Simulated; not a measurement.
# WSiH₃+ (singlet): correlated methods under varied settings at distance W1–Si2 = 3.727 Å

What do other methods and options give for WSiH₃+ (singlet) at this geometry, and how long do they take?

Method: the settings change from run to run; program: unnamed code, Gaussian basis.

19 further runs of the same task are left out: 1 for a known fault of the program, 14 that didn't finish, 4 set aside as unsound or not needed.

### Step 1. The system

The geometry derives from a PBE0/def2-TZVP stationary point (not a proven minimum). One bond is set to the value named and the two fragments are kept rigid. No spin-orbit coupling is included. Elements past krypton take def2 core potentials.

5 atoms, charge 1, spin multiplicity 1.

Atoms are counted from 1 here; the program's logs count them from 0.

Bond lengths: W1–H3 1.670 Å, Si2–H4 1.481 Å, Si2–H5 1.489 Å. Angles: H4–Si2–H5 115.1°.

### Step 2. CISD/def2-SVP

in.yaml reads:

```yaml
crystal:
  periodic: [false, false, false]
  atoms:
    - {symbol: W, position_ang: [0.006400, -0.006546, 0.529905]}
    - {symbol: Si, position_ang: [0.009759, 0.005030, -3.197076]}
    - {symbol: H, position_ang: [-1.237939, 1.100713, 0.404818]}
    - {symbol: H, position_ang: [0.528380, 1.053359, -4.104858]}
    - {symbol: H, position_ang: [-0.729611, -1.100306, -3.866114]}
basis:
  gaussian: {orbitals: def2-SVP, fitting: {mean_field: def2-universal-jkfit}}
total_charge: 1
hamiltonian: {pseudopotentials: {relativity: none}}
correlation: {active_space: {ras: {orbitals: [6, 0, 50], electrons: 12, max_holes: 2, max_particles: 2}, fixed_orbitals: true}}
scf: {lower_state_search: light}
```

On the command line:

```sh
> dft run in.yaml --threads 1 --pin off --events-out ev --progress --plain --max-ram 2393MiB
```

The program printed:

```text
Functional definition: HF
  name "HF"
  cite "Fock, Z. Phys. 61, 126 (1930) doi:10.1007/BF01340294"
  parent pbe
  exchange = exact_x
  correlation = 0
409 factors; integrals over basis functions are off by at most 3.7e-1 eV
mean field evaluation 1: about -9697.2159 eV, gradient 1.7e1 eV
mean field evaluation 2: about -9698.7607 eV, gradient 8.0e0 eV
mean field evaluation 4: about -9699.4235 eV, gradient 2.3e0 eV
mean field evaluation 8: about -9699.8884 eV, gradient 7.0e-1 eV
mean field evaluation 16: about -9699.9358 eV, gradient 4.7e-2 eV
mean field evaluation 32: about -9699.9369 eV, gradient 1.3e-2 eV
mean field evaluation 64: about -9699.9369 eV, gradient 7.9e-3 eV
mean field evaluation 96: about -9699.9360 eV, gradient 9.2e-2 eV
mean field evaluation 128: about -9696.3581 eV, gradient 9.3e0 eV
mean field evaluation 160: about -9699.9282 eV, gradient 2.5e-2 eV
mean field evaluation 192: about -9699.9359 eV, gradient 4.9e-3 eV
mean field -9699.93694896 eV, -356.4661080208 hartree, gradient 6.7e-9 eV, S^2 0.000000; 15 other end points of the search recorded, 0 dependent functions left out
reference -9699.93694896 eV, -356.4661080208 hartree; 15, 15 occupied and 50, 50 virtual orbitals, 409 factors
state -9705.36366105 eV, -356.6655360120 hartree
Total energy: -9705.36366105 eV, -356.6655360120 hartree
```

It took 4.9 s on 1 thread of AMD EPYC 9R45, shared host.

From the report: 127,351 determinants.

### Step 3. CISD/def2-SVP

Edit in.yaml of step 2 so:

```diff
@@ -9,3 +9,3 @@
 basis:
-  gaussian: {orbitals: def2-SVP, fitting: {mean_field: def2-universal-jkfit}}
+  gaussian: {orbitals: def2-SVP}
 total_charge: 1
@@ -13,2 +13 @@
 correlation: {active_space: {ras: {orbitals: [6, 0, 50], electrons: 12, max_holes: 2, max_particles: 2}, fixed_orbitals: true}}
-scf: {lower_state_search: light}
```

The command is unchanged.

The program printed, cut to the lines that bear on the results:

```text
Functional definition: HF
  name "HF"
  cite "Fock, Z. Phys. 61, 126 (1930) doi:10.1007/BF01340294"
  parent pbe
[...]
644 factors; integrals over basis functions are off by at most 7.6e-4 eV
[...]
mean field -9699.93667387 eV, -356.4660979117 hartree, gradient 2.0e-8 eV, S^2 0.000000; 15 other end points of the search recorded, 0 dependent functions left out
reference -9699.93667387 eV, -356.4660979117 hartree; 15, 15 occupied and 50, 50 virtual orbitals, 644 factors
state -9705.36580146 eV, -356.6656146705 hartree
Total energy: -9705.36580146 eV, -356.6656146705 hartree
```

Wall time 6 s (1 thread of AMD EPYC 9R45, shared host).

From the report: 127,351 determinants.

### Step 4. CCSD on RHF/def2-mTZVP

Edit in.yaml of step 3 so:

```diff
@@ -9,5 +9,6 @@
 basis:
-  gaussian: {orbitals: def2-SVP}
+  gaussian: {orbitals: def2-mTZVP}
 total_charge: 1
-hamiltonian: {pseudopotentials: {relativity: none}}
-correlation: {active_space: {ras: {orbitals: [6, 0, 50], electrons: 12, max_holes: 2, max_particles: 2}, fixed_orbitals: true}}
+magnetization: {spin_polarized: false}
+correlation: {method: ccsd, electrons: outside_noble_gas}
+scf: {lower_state_search: full}
```

The command is unchanged.

The program printed, cut to the lines that bear on the results:

```text
Functional definition: HF
  name "HF"
  cite "Fock, Z. Phys. 61, 126 (1930) doi:10.1007/BF01340294"
  parent pbe
[...]
702 factors; integrals over basis functions are off by at most 6.4e-4 eV
[...]
mean field -9701.93498965 eV, -356.5395346618 hartree, gradient 2.4e-6 eV, S^2 0.000000; 26 other end points of the search recorded, 0 dependent functions left out; unrestricted orbitals would lower it
[...]
determinant -9701.93498965 eV, -356.5395346618 hartree, with singles and doubles -9706.66338637 eV, -356.7133000362 hartree
determinant -9701.38701247 eV, -356.5193968718 hartree, with singles and doubles -9706.28536297 eV, -356.6994079325 hartree
determinant -9701.36370525 eV, -356.5185403474 hartree, with singles and doubles -9705.95210073 eV, -356.6871607711 hartree
determinant -9701.15633458 eV, -356.5109196158 hartree, with singles and doubles -9706.14149297 eV, -356.6941208075 hartree
[...]
determinant -9699.62068569 eV, -356.4544855602 hartree, with singles and doubles -9704.80807873 eV, -356.6451187381 hartree
determinant -9698.94468644 eV, -356.4296430458 hartree, with singles and doubles -9703.63940009 eV, -356.6021705902 hartree
determinant -9701.15633458 eV, -356.5109196158 hartree, with no singles and doubles
[...]
unrestricted determinant -9703.66883644 eV, -356.6032523563 hartree, S^2 2.0549
9 core orbitals not correlated: weight in the atoms' cores, before any rotation towards them, 0.999 or more for the frozen orbitals, at most 0.000 for the correlated occupied ones
reference -9701.93498965 eV, -356.5395346618 hartree; 6, 6 occupied and 52, 52 virtual orbitals, 702 factors
second order -3.33026079 eV of doubles, -0.00000000 eV of singles
cycle   1  -4.90238019 eV  change    2.0e-6 eV  update   7.5e-6
[...]
cycle   3  -4.90237250 eV  change    4.9e-6 eV  update   6.4e-6
WARN: the results are in doubt because among natural orbitals full CI differs from the method by -0.185 eV
Total energy: -9706.83736214 eV, -356.7196935280 hartree
In doubt: among natural orbitals full CI differs from the method by -0.185 eV
```

It took 32 s on 1 thread of AMD EPYC 9R45, shared host.

From the report: correlation -4.9024 eV; T1 0.088; largest double amplitude 0.23. The program marks this result as in doubt; its last lines say why.

### Step 5. The runs in one table

 † marks a result that the program doubts.

```tsv
level	correlated	functions	energy (eV)	time
CISD/def2-SVP	outside noble gas	65	-9705.3637	4.9 s
CISD/def2-SVP	outside noble gas	65	-9705.3658	6 s
CCSD on RHF/def2-mTZVP †	outside noble gas	67	-9706.8374	32 s
```

### Step 6. Results

```
quantity                           value
    runs                               3
quickest            CISD/def2-SVP, 4.9 s
 slowest  CCSD on RHF/def2-mTZVP †, 32 s
```

What this shows: Total energies in different bases, with other cores or another treatment of relativity can't be set against each other. CCSD on RHF/def2-mTZVP † took 6 times as long as CISD/def2-SVP; the jobs differ in more than the method.
